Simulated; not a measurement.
**BN: a γ-surface**

Aim: for BN, map the stacking-fault energy over a (0 -1 1) plane.

Program: an electronic-structure code. Level of theory: DFT PBE, scalar-relativistic, plane waves, PAW. These are calculated values, not measurements.

2 further runs of the same task are left out: 2 set aside as unsound or not needed. Runs told in other sessions of the task aren't counted.

### Step 1. Starting point

It takes space group F-43m (No. 216, cubic). The conventional cell has a = 3.625 Å, b = 3.625 Å, c = 3.625 Å, α = 90.00°, β = 90.00°, γ = 90.00°. B (site symmetry -43m) is surrounded by 4 N at 1.57 Å. N (site symmetry -43m) has 4 B at 1.57 Å in its first shell of neighbours.

Structure file:

```
B N
1.0
     3.62470    0.00000    0.00000
     0.00000    1.81235   -1.81235
     0.00000    7.24939    7.24939
B N
8 8
Direct
  0.00000 0.00000 0.25000
  0.50000 0.50000 0.37500
  0.00000 0.00000 0.50000
  0.50000 0.50000 0.62500
  0.00000 0.00000 0.75000
  0.50000 0.50000 0.87500
  0.00000 0.00000 0.00000
  0.50000 0.50000 0.12500
  0.75000 0.00000 0.37500
  0.25000 0.50000 0.50000
  0.75000 0.00000 0.62500
  0.25000 0.50000 0.75000
  0.75000 0.00000 0.87500
  0.25000 0.50000 0.00000
  0.75000 0.00000 0.12500
  0.25000 0.50000 0.25000
```

It goes back to an entry of the Materials Project.

It is built from the cell relaxed beforehand with the same method (5.95 Å³/atom).

### Step 2. The reference: the undisturbed cell on the scan's mesh

Contents of input.yaml:

```yaml
crystal:
  lattice:
    - [3.6246970237, 0.0, 0.0]
    - [0.0, 1.8123485118, -1.8123485118]
    - [0.0, 7.2493940474, 7.2493940474]
  atoms:
    - { symbol: B, position: [0.0, 0.0, 0.25] }
    - { symbol: B, position: [0.5, 0.5, 0.375] }
    - { symbol: B, position: [0.0, 0.0, 0.5] }
    - { symbol: B, position: [0.5, 0.5, 0.625] }
    - { symbol: B, position: [0.0, 0.0, 0.75] }
    - { symbol: B, position: [0.5, 0.5, 0.875] }
    - { symbol: B, position: [0.0, 0.0, 0.0] }
    - { symbol: B, position: [0.5, 0.5, 0.125] }
    - { symbol: "N", position: [0.75, 0.0, 0.375] }
    - { symbol: "N", position: [0.25, 0.5, 0.5] }
    - { symbol: "N", position: [0.75, 0.0, 0.625] }
    - { symbol: "N", position: [0.25, 0.5, 0.75] }
    - { symbol: "N", position: [0.75, 0.0, 0.875] }
    - { symbol: "N", position: [0.25, 0.5, 0.0] }
    - { symbol: "N", position: [0.75, 0.0, 0.125] }
    - { symbol: "N", position: [0.25, 0.5, 0.25] }
basis:
  ecutwfc: 420
kpoints:
  mp_grid: { grid: [6, 9, 3] }
hamiltonian:
  xc: pbe
scf:
  occupations: { method: gaussian, width: 0.05 }
output:
  forces: true
  stress: true
  eigenvalues: true
```

The run is started by

```bash
> dft run input.yaml --threads 2 --pin off --max-ram 5120MiB --backend cpu --events-out ev --progress --plain --runs-dir out
```

Log, shortened:

```text
Warning: RAYON_NUM_THREADS=2 ignored (pool sized by the plan → 2); use --threads N
[...]
Pseudopotentials: kind: paw
Pseudopotential: B, paw, valence charge 3, recommended cutoff 420 eV (normal), B.paw
Pseudopotential: N, paw, valence charge 5, recommended cutoff 420 eV (normal), N.paw
Functional definition: PBE
[...]
Crystal: 16 atoms, lattice volume = 95.246 Å³
Basis set: ecut = 420 eV, 1871 PW (Γ), exchange–correlation on 50×36×144 points (8 copies of the dense FFT grid, shifted against one another)
Bands: 48, of which v1, the nominal top of the filled ones, is band 32 counted from 1 (31 counted from 0)
Symmetry: 32 space group operations
Space group: F-43m (ITA 216), of the structure as read, at distance tolerance 4.6e-5 Å
[...]
E sigma→0 (E₀):  -4338.206412 eV
Fermi energy:    13.282467 eV
[...]
--- Forces (eV/Å), atoms counted from 1 ---
  atom   1  B      0.00003900     0.00000000    -0.00000000
  atom   2  B      0.00003900     0.00000000     0.00000000
  atom   3  B      0.00003900    -0.00000000    -0.00000000
  atom   4  B      0.00003900     0.00000000     0.00000000
  atom   5  B      0.00003900    -0.00000000    -0.00000000
  atom   6  B      0.00003900    -0.00000000     0.00000000
  atom   7  B      0.00003900     0.00000000    -0.00000000
  atom   8  B      0.00003900     0.00000000     0.00000000
[...]
--- Stress (GPa, compression-positive) ---
       -0.001324      -0.000000       0.000000
        0.000000      -0.006516      -0.001186
       -0.000000      -0.001186      -0.006516
  P = ⅓ Tr σ = -0.0048 GPa (-0.048 kbar)
--- Band table (eV; the first three rows and the last of 40) ---
[...]
```

It took 4.6 s on 2 threads of Intel Xeon Platinum 8488C (Sapphire Rapids), shared host; peak memory 0.44 GiB.

The cell is repeated 8 times, 16 atoms in all. Reference values: F = -4338.2064 eV; pressure 0.00 GPa; largest force 0.000 eV/Å; gap on the mesh 4.46 eV.

### Step 3. The scan: a γ-surface

The cut lies on the cell's a–b face, a (0 -1 1) plane of area 9.29 Å², between layers 1.28 Å apart (B, N below, B, N above); the cell is 10.3 Å thick. Vector c is tilted by p·a + q·b with the atoms' Cartesian places fixed: one unrelaxed fault per cell.

### Step 4. At p = 0.000, q = 0.333

Contents of input.yaml:

```yaml
crystal:
  lattice:
    - [3.6246970237, 0.0, 0.0]
    - [0.0, 1.8123485118, -1.8123485118]
    - [0.0, 7.853510218, 6.6452778768]
  atoms:
    - { symbol: B, position: [0.0, -0.0625, 0.1875] }
    - { symbol: B, position: [0.5, 0.3958333333, 0.3125] }
    - { symbol: B, position: [0.0, -0.1458333333, 0.4375] }
    - { symbol: B, position: [0.5, 0.3125, 0.5625] }
    - { symbol: B, position: [0.0, -0.2291666667, 0.6875] }
    - { symbol: B, position: [0.5, 0.2291666667, 0.8125] }
    - { symbol: B, position: [0.0, -0.3125, 0.9375] }
    - { symbol: B, position: [0.5, 0.4791666667, 0.0625] }
    - { symbol: "N", position: [0.75, -0.1041666667, 0.3125] }
    - { symbol: "N", position: [0.25, 0.3541666667, 0.4375] }
    - { symbol: "N", position: [0.75, -0.1875, 0.5625] }
    - { symbol: "N", position: [0.25, 0.2708333333, 0.6875] }
    - { symbol: "N", position: [0.75, -0.2708333333, 0.8125] }
    - { symbol: "N", position: [0.25, 0.1875, 0.9375] }
    - { symbol: "N", position: [0.75, -0.0208333333, 0.0625] }
    - { symbol: "N", position: [0.25, 0.4375, 0.1875] }
basis:
  ecutwfc: 420
kpoints:
  mp_grid: { grid: [6, 9, 3] }
hamiltonian:
  xc: pbe
scf:
  occupations: { method: gaussian, width: 0.05 }
output:
  forces: true
  stress: true
  eigenvalues: true
```

The run is started by

```bash
> dft run input.yaml --threads 2 --pin off --max-ram 5120MiB --backend cpu --events-out ev --progress --plain --runs-dir out
```

Log, shortened:

```text
Warning: RAYON_NUM_THREADS=2 ignored (pool sized by the plan → 2); use --threads N
[...]
[... 4 set-up lines as earlier in the session ...]
[...]
Crystal: 16 atoms, lattice volume = 95.246 Å³
[...]
  atom   5  B      0.13954614    -0.01919156     0.01802443
  atom   6  B     -0.02120344     0.35286751    -0.04463339
  atom   7  B      0.27014759     1.23009517    -2.53198123
  atom   8  B      0.27014759    -1.23009517     2.53198123
[...]
--- Stress (GPa, compression-positive) ---
       12.186132       0.000000       0.000000
        0.000000     -21.041072       7.097209
        0.000000       7.097213      11.740012
  P = ⅓ Tr σ = 0.9617 GPa (9.617 kbar)
--- Band table (eV; the first three rows and the last of 56) ---
[...]
```

Wall time 7.1 s (2 threads of Intel Xeon Platinum 8488C (Sapphire Rapids), shared host); peak memory 0.49 GiB.

### Step 5. p = 0.333, q = 0.000

Contents of input.yaml:

```yaml
crystal:
  lattice:
    - [3.6246970237, 0.0, 0.0]
    - [0.0, 1.8123485118, -1.8123485118]
    - [1.2082323412, 7.2493940474, 7.2493940474]
  atoms:
    - { symbol: B, position: [-0.0625, 0.0, 0.1875] }
    - { symbol: B, position: [0.3958333333, 0.5, 0.3125] }
    - { symbol: B, position: [-0.1458333333, 0.0, 0.4375] }
    - { symbol: B, position: [0.3125, 0.5, 0.5625] }
    - { symbol: B, position: [-0.2291666667, 0.0, 0.6875] }
    - { symbol: B, position: [0.2291666667, 0.5, 0.8125] }
    - { symbol: B, position: [-0.3125, 0.0, 0.9375] }
    - { symbol: B, position: [0.4791666667, 0.5, 0.0625] }
    - { symbol: "N", position: [0.6458333333, 0.0, 0.3125] }
    - { symbol: "N", position: [0.1041666667, 0.5, 0.4375] }
    - { symbol: "N", position: [0.5625, 0.0, 0.5625] }
    - { symbol: "N", position: [0.0208333333, 0.5, 0.6875] }
    - { symbol: "N", position: [0.4791666667, 0.0, 0.8125] }
    - { symbol: "N", position: [-0.0625, 0.5, 0.9375] }
    - { symbol: "N", position: [0.7291666667, 0.0, 0.0625] }
    - { symbol: "N", position: [0.1875, 0.5, 0.1875] }
basis:
  ecutwfc: 420
kpoints:
  mp_grid: { grid: [6, 9, 3] }
hamiltonian:
  xc: pbe
scf:
  occupations: { method: gaussian, width: 0.05 }
output:
  forces: true
  stress: true
  eigenvalues: true
```

The run is started by

```bash
> dft run input.yaml --threads 2 --pin off --max-ram 5120MiB --backend cpu --events-out ev --progress --plain --runs-dir out
```

Log, shortened:

```text
[...]
SCF converged after 12 iterations
Free energy (F): -4327.979734 eV
[...]
E sigma→0 (E₀):  -4327.978127 eV
Entropy (-TS):   -0.003214 eV (-0.201 meV/atom)
Fermi energy:    12.385392 eV
[...]
--- Forces (eV/Å), atoms counted from 1 ---
  atom   1  B      0.23443368    -0.12054473    -0.12054473
  atom   2  B      0.14365816     0.12601316     0.12601316
  atom   3  B      0.05258293     0.13754475     0.13754475
[...]
  atom   5  B      0.42481606     0.20334964     0.20334964
  atom   6  B     -0.64513065     0.27996707     0.27996707
  atom   7  B      5.04653182    -5.81545623    -5.81545623
  atom   8  B     -0.71717697     3.85914334     3.85914334
[...]
--- Stress (GPa, compression-positive) ---
        0.591592     -10.613704     -10.613704
      -10.613688      27.439417       7.490306
      -10.613688       7.490306      27.439417
  P = ⅓ Tr σ = 18.4901 GPa (184.901 kbar)
--- Band table (eV; the first three rows and the last of 50) ---
[...]
```

Run time: 8.5 s. Hardware: 2 threads of Intel Xeon Platinum 8488C (Sapphire Rapids), shared host; peak memory 0.47 GiB.

### Step 6. At p = 0.333, q = 0.333

Contents of input.yaml:

```yaml
crystal:
  lattice:
    - [3.6246970237, 0.0, 0.0]
    - [0.0, 1.8123485118, -1.8123485118]
    - [1.2082323412, 7.853510218, 6.6452778768]
  atoms:
    - { symbol: B, position: [-0.0625, -0.0625, 0.1875] }
    - { symbol: B, position: [0.3958333333, 0.3958333333, 0.3125] }
    - { symbol: B, position: [-0.1458333333, -0.1458333333, 0.4375] }
    - { symbol: B, position: [0.3125, 0.3125, 0.5625] }
    - { symbol: B, position: [-0.2291666667, -0.2291666667, 0.6875] }
    - { symbol: B, position: [0.2291666667, 0.2291666667, 0.8125] }
    - { symbol: B, position: [-0.3125, -0.3125, 0.9375] }
    - { symbol: B, position: [0.4791666667, 0.4791666667, 0.0625] }
    - { symbol: "N", position: [0.6458333333, -0.1041666667, 0.3125] }
    - { symbol: "N", position: [0.1041666667, 0.3541666667, 0.4375] }
    - { symbol: "N", position: [0.5625, -0.1875, 0.5625] }
    - { symbol: "N", position: [0.0208333333, 0.2708333333, 0.6875] }
    - { symbol: "N", position: [0.4791666667, -0.2708333333, 0.8125] }
    - { symbol: "N", position: [-0.0625, 0.1875, 0.9375] }
    - { symbol: "N", position: [0.7291666667, -0.0208333333, 0.0625] }
    - { symbol: "N", position: [0.1875, 0.4375, 0.1875] }
basis:
  ecutwfc: 420
kpoints:
  mp_grid: { grid: [6, 9, 3] }
hamiltonian:
  xc: pbe
scf:
  occupations: { method: gaussian, width: 0.05 }
output:
  forces: true
  stress: true
  eigenvalues: true
```

The run is started by

```bash
> dft run input.yaml --threads 2 --pin off --max-ram 5120MiB --backend cpu --events-out ev --progress --plain --runs-dir out
```

Log, shortened:

```text
Warning: RAYON_NUM_THREADS=2 ignored (pool sized by the plan → 2); use --threads N
[...]
[... 4 set-up lines as earlier in the session ...]
[...]
Crystal: 16 atoms, lattice volume = 95.246 Å³
[...]
  atom   5  B     -0.34080749     0.17336693     0.17753090
  atom   6  B      1.95024590    -0.39454618     0.58503817
  atom   7  B     -1.28590044    -8.01342378    -5.22510499
  atom   8  B     -1.54166356     2.88298819     4.03278585
[...]
--- Stress (GPa, compression-positive) ---
       11.424482       3.536426       2.753713
        3.536423      19.101101       8.814576
        2.753721       8.814576      12.051398
  P = ⅓ Tr σ = 14.1923 GPa (141.923 kbar)
--- Band table (eV; the first three rows and the last of 82) ---
[...]
```

Wall time 11 s (2 threads of Intel Xeon Platinum 8488C (Sapphire Rapids), shared host); peak memory 0.55 GiB.

### Step 7. Point p = 0.000, q = 0.167

Contents of input.yaml:

```yaml
crystal:
  lattice:
    - [3.6246970237, 0.0, 0.0]
    - [0.0, 1.8123485118, -1.8123485118]
    - [0.0, 7.5514521327, 6.9473359621]
  atoms:
    - { symbol: B, position: [0.0, -0.03125, 0.1875] }
    - { symbol: B, position: [0.5, 0.4479166667, 0.3125] }
    - { symbol: B, position: [0.0, -0.0729166667, 0.4375] }
    - { symbol: B, position: [0.5, 0.40625, 0.5625] }
    - { symbol: B, position: [0.0, -0.1145833333, 0.6875] }
    - { symbol: B, position: [0.5, 0.3645833333, 0.8125] }
    - { symbol: B, position: [0.0, -0.15625, 0.9375] }
    - { symbol: B, position: [0.5, 0.4895833333, 0.0625] }
    - { symbol: "N", position: [0.75, -0.0520833333, 0.3125] }
    - { symbol: "N", position: [0.25, 0.4270833333, 0.4375] }
    - { symbol: "N", position: [0.75, -0.09375, 0.5625] }
    - { symbol: "N", position: [0.25, 0.3854166667, 0.6875] }
    - { symbol: "N", position: [0.75, -0.1354166667, 0.8125] }
    - { symbol: "N", position: [0.25, 0.34375, 0.9375] }
    - { symbol: "N", position: [0.75, -0.0104166667, 0.0625] }
    - { symbol: "N", position: [0.25, 0.46875, 0.1875] }
basis:
  ecutwfc: 420
kpoints:
  mp_grid: { grid: [6, 9, 3] }
hamiltonian:
  xc: pbe
scf:
  occupations: { method: gaussian, width: 0.05 }
output:
  forces: true
  stress: true
  eigenvalues: true
```

The run is started by

```bash
> dft run input.yaml --threads 2 --pin off --max-ram 5120MiB --backend cpu --events-out ev --progress --plain --runs-dir out
```

Log, shortened:

```text
[...]
SCF converged after 6 iterations
Free energy (F): -4337.092924 eV
[...]
E sigma→0 (E₀):  -4337.092924 eV
Fermi energy:    13.191434 eV
[...]
--- Forces (eV/Å), atoms counted from 1 ---
  atom   1  B     -0.00761723    -0.16813929     0.09817856
  atom   2  B      0.03476495     0.01400653    -0.01256085
  atom   3  B     -0.00456795     0.00195772    -0.00311062
  atom   4  B     -0.00456795    -0.00195772     0.00311062
  atom   5  B      0.03476495    -0.01400653     0.01256085
  atom   6  B     -0.00761723     0.16813929    -0.09817856
  atom   7  B     -0.04184977     1.35311988    -1.52189654
  atom   8  B     -0.04184977    -1.35311988     1.52189654
[...]
--- Stress (GPa, compression-positive) ---
        3.285674      -0.000000      -0.000000
       -0.000000     -13.671285       1.859477
       -0.000000       1.859460      10.331091
  P = ⅓ Tr σ = -0.0182 GPa (-0.182 kbar)
--- Band table (eV; the first three rows and the last of 56) ---
[...]
```

It took 6.6 s on 2 threads of Intel Xeon Platinum 8488C (Sapphire Rapids), shared host; peak memory 0.48 GiB.

### Step 8. p = 0.000, q = 0.500

Contents of input.yaml:

```yaml
crystal:
  lattice:
    - [3.6246970237, 0.0, 0.0]
    - [0.0, 1.8123485118, -1.8123485118]
    - [0.0, 8.1555683033, 6.3432197915]
  atoms:
    - { symbol: B, position: [0.0, -0.09375, 0.1875] }
    - { symbol: B, position: [0.5, 0.34375, 0.3125] }
    - { symbol: B, position: [0.0, -0.21875, 0.4375] }
    - { symbol: B, position: [0.5, 0.21875, 0.5625] }
    - { symbol: B, position: [0.0, -0.34375, 0.6875] }
    - { symbol: B, position: [0.5, 0.09375, 0.8125] }
    - { symbol: B, position: [0.0, -0.46875, 0.9375] }
    - { symbol: B, position: [0.5, 0.46875, 0.0625] }
    - { symbol: "N", position: [0.75, -0.15625, 0.3125] }
    - { symbol: "N", position: [0.25, 0.28125, 0.4375] }
    - { symbol: "N", position: [0.75, -0.28125, 0.5625] }
    - { symbol: "N", position: [0.25, 0.15625, 0.6875] }
    - { symbol: "N", position: [0.75, -0.40625, 0.8125] }
    - { symbol: "N", position: [0.25, 0.03125, 0.9375] }
    - { symbol: "N", position: [0.75, -0.03125, 0.0625] }
    - { symbol: "N", position: [0.25, 0.40625, 0.1875] }
basis:
  ecutwfc: 420
kpoints:
  mp_grid: { grid: [6, 9, 3] }
hamiltonian:
  xc: pbe
scf:
  occupations: { method: gaussian, width: 0.05 }
output:
  forces: true
  stress: true
  eigenvalues: true
  write_density: true
  write_potential: true
  elf: true
  volumetric_format: npy
```

The run is started by

```bash
> dft run input.yaml --threads 2 --pin off --max-ram 5120MiB --backend cpu --events-out ev --progress --plain --runs-dir out
```

Log, shortened:

```text
[...]
SCF converged after 7 iterations
Free energy (F): -4332.552980 eV
[...]
E sigma→0 (E₀):  -4332.552980 eV
Fermi energy:    12.475849 eV
[...]
--- Forces (eV/Å), atoms counted from 1 ---
  atom   1  B     -0.02697566    -0.27825139    -0.27826027
  atom   2  B      0.23702248    -0.00312015    -0.00312126
  atom   3  B     -0.02479558    -0.00889683    -0.00889698
  atom   4  B     -0.02479558     0.00889683     0.00889698
  atom   5  B      0.23702248     0.00312015     0.00312126
  atom   6  B     -0.02697566     0.27825139     0.27826027
  atom   7  B      0.60430109    -1.11932440    -1.11933211
  atom   8  B      0.60430109     1.11932440     1.11933211
[...]
--- Stress (GPa, compression-positive) ---
       18.650761       0.000000       0.000000
        0.000000      -6.233658      10.146056
        0.000000      10.146056      -6.233308
  P = ⅓ Tr σ = 2.0613 GPa (20.613 kbar)
--- Band table (eV; the first three rows and the last of 56) ---
[...]
```

Wall time 10 s (2 threads of Intel Xeon Platinum 8488C (Sapphire Rapids), shared host); peak memory 0.5 GiB.

Axes a, b and c in the maps are those of this run's conventional cell (a, b, c = 2.563, 20.504, 3.625 Å).

Density in a lattice plane of the grid's cell (edges 20.50 and 3.62 Å, at 0.000 of the third edge), which holds B and N.

Values in e/Å³, 6 rows by 12 columns:
```
0.97 0.55 0.13 0.28 0.57 0.13 0.34 3.02 0.28 1.00 3.02 0.29
1.12 0.19 0.11 0.14 0.19 0.11 0.34 3.23 0.76 1.58 3.25 0.77
0.36 0.11 0.50 0.23 0.10 0.50 0.35 0.58 0.44 0.72 0.59 0.45
0.97 0.29 3.01 1.00 0.28 3.01 0.34 0.13 0.57 0.28 0.13 0.55
1.12 0.77 3.25 1.58 0.76 3.23 0.34 0.11 0.19 0.14 0.11 0.19
0.36 0.45 0.59 0.72 0.43 0.58 0.35 0.50 0.10 0.23 0.50 0.11
```
Columns run along the first of these edges and rows up along the second, over one cell in 12 and 6 even steps from the bottom left corner. Atoms in the plane (fractional): B at (0.09, 0.00), B at (0.66, 0.50), B at (0.22, 0.00), B at (0.78, 0.50), B at (0.34, 0.00), B at (0.91, 0.50), B at (0.47, 0.00), B at (0.53, 0.50), N at (0.16, 0.25), N at (0.72, 0.75), N at (0.28, 0.25), N at (0.84, 0.75), N at (0.41, 0.25), N at (0.97, 0.75), N at (0.03, 0.25), N at (0.59, 0.75).

ELF in the same plane.

Values, 6 rows by 12 columns:
```
0.69 0.32 0.06 0.21 0.34 0.07 0.32 0.51 0.24 0.69 0.51 0.26
0.84 0.08 0.04 0.05 0.09 0.04 0.36 0.58 0.60 0.92 0.59 0.60
0.11 0.04 0.55 0.19 0.03 0.55 0.20 0.63 0.04 0.62 0.65 0.05
0.69 0.26 0.50 0.69 0.24 0.50 0.32 0.07 0.33 0.21 0.06 0.31
0.84 0.60 0.59 0.92 0.60 0.59 0.36 0.04 0.09 0.05 0.04 0.09
0.11 0.05 0.65 0.62 0.04 0.63 0.20 0.55 0.03 0.19 0.56 0.04
```
Columns run along the first of these edges and rows up along the second, over one cell in 12 and 6 even steps from the bottom left corner. Atoms in the plane (fractional): B at (0.09, 0.00), B at (0.66, 0.50), B at (0.22, 0.00), B at (0.78, 0.50), B at (0.34, 0.00), B at (0.91, 0.50), B at (0.47, 0.00), B at (0.53, 0.50), N at (0.16, 0.25), N at (0.72, 0.75), N at (0.28, 0.25), N at (0.84, 0.75), N at (0.41, 0.25), N at (0.97, 0.75), N at (0.03, 0.25), N at (0.59, 0.75).

Both are smooth fields of the valence electrons: close to the nuclei they are not physical.

The highest ELF values outside the cores: 0.93 on the B–N line, 0.7 Å from B; 0.84 beside N, off the lines to its neighbours, 0.7 Å from N.

(Part 1 of 3 ends here.)
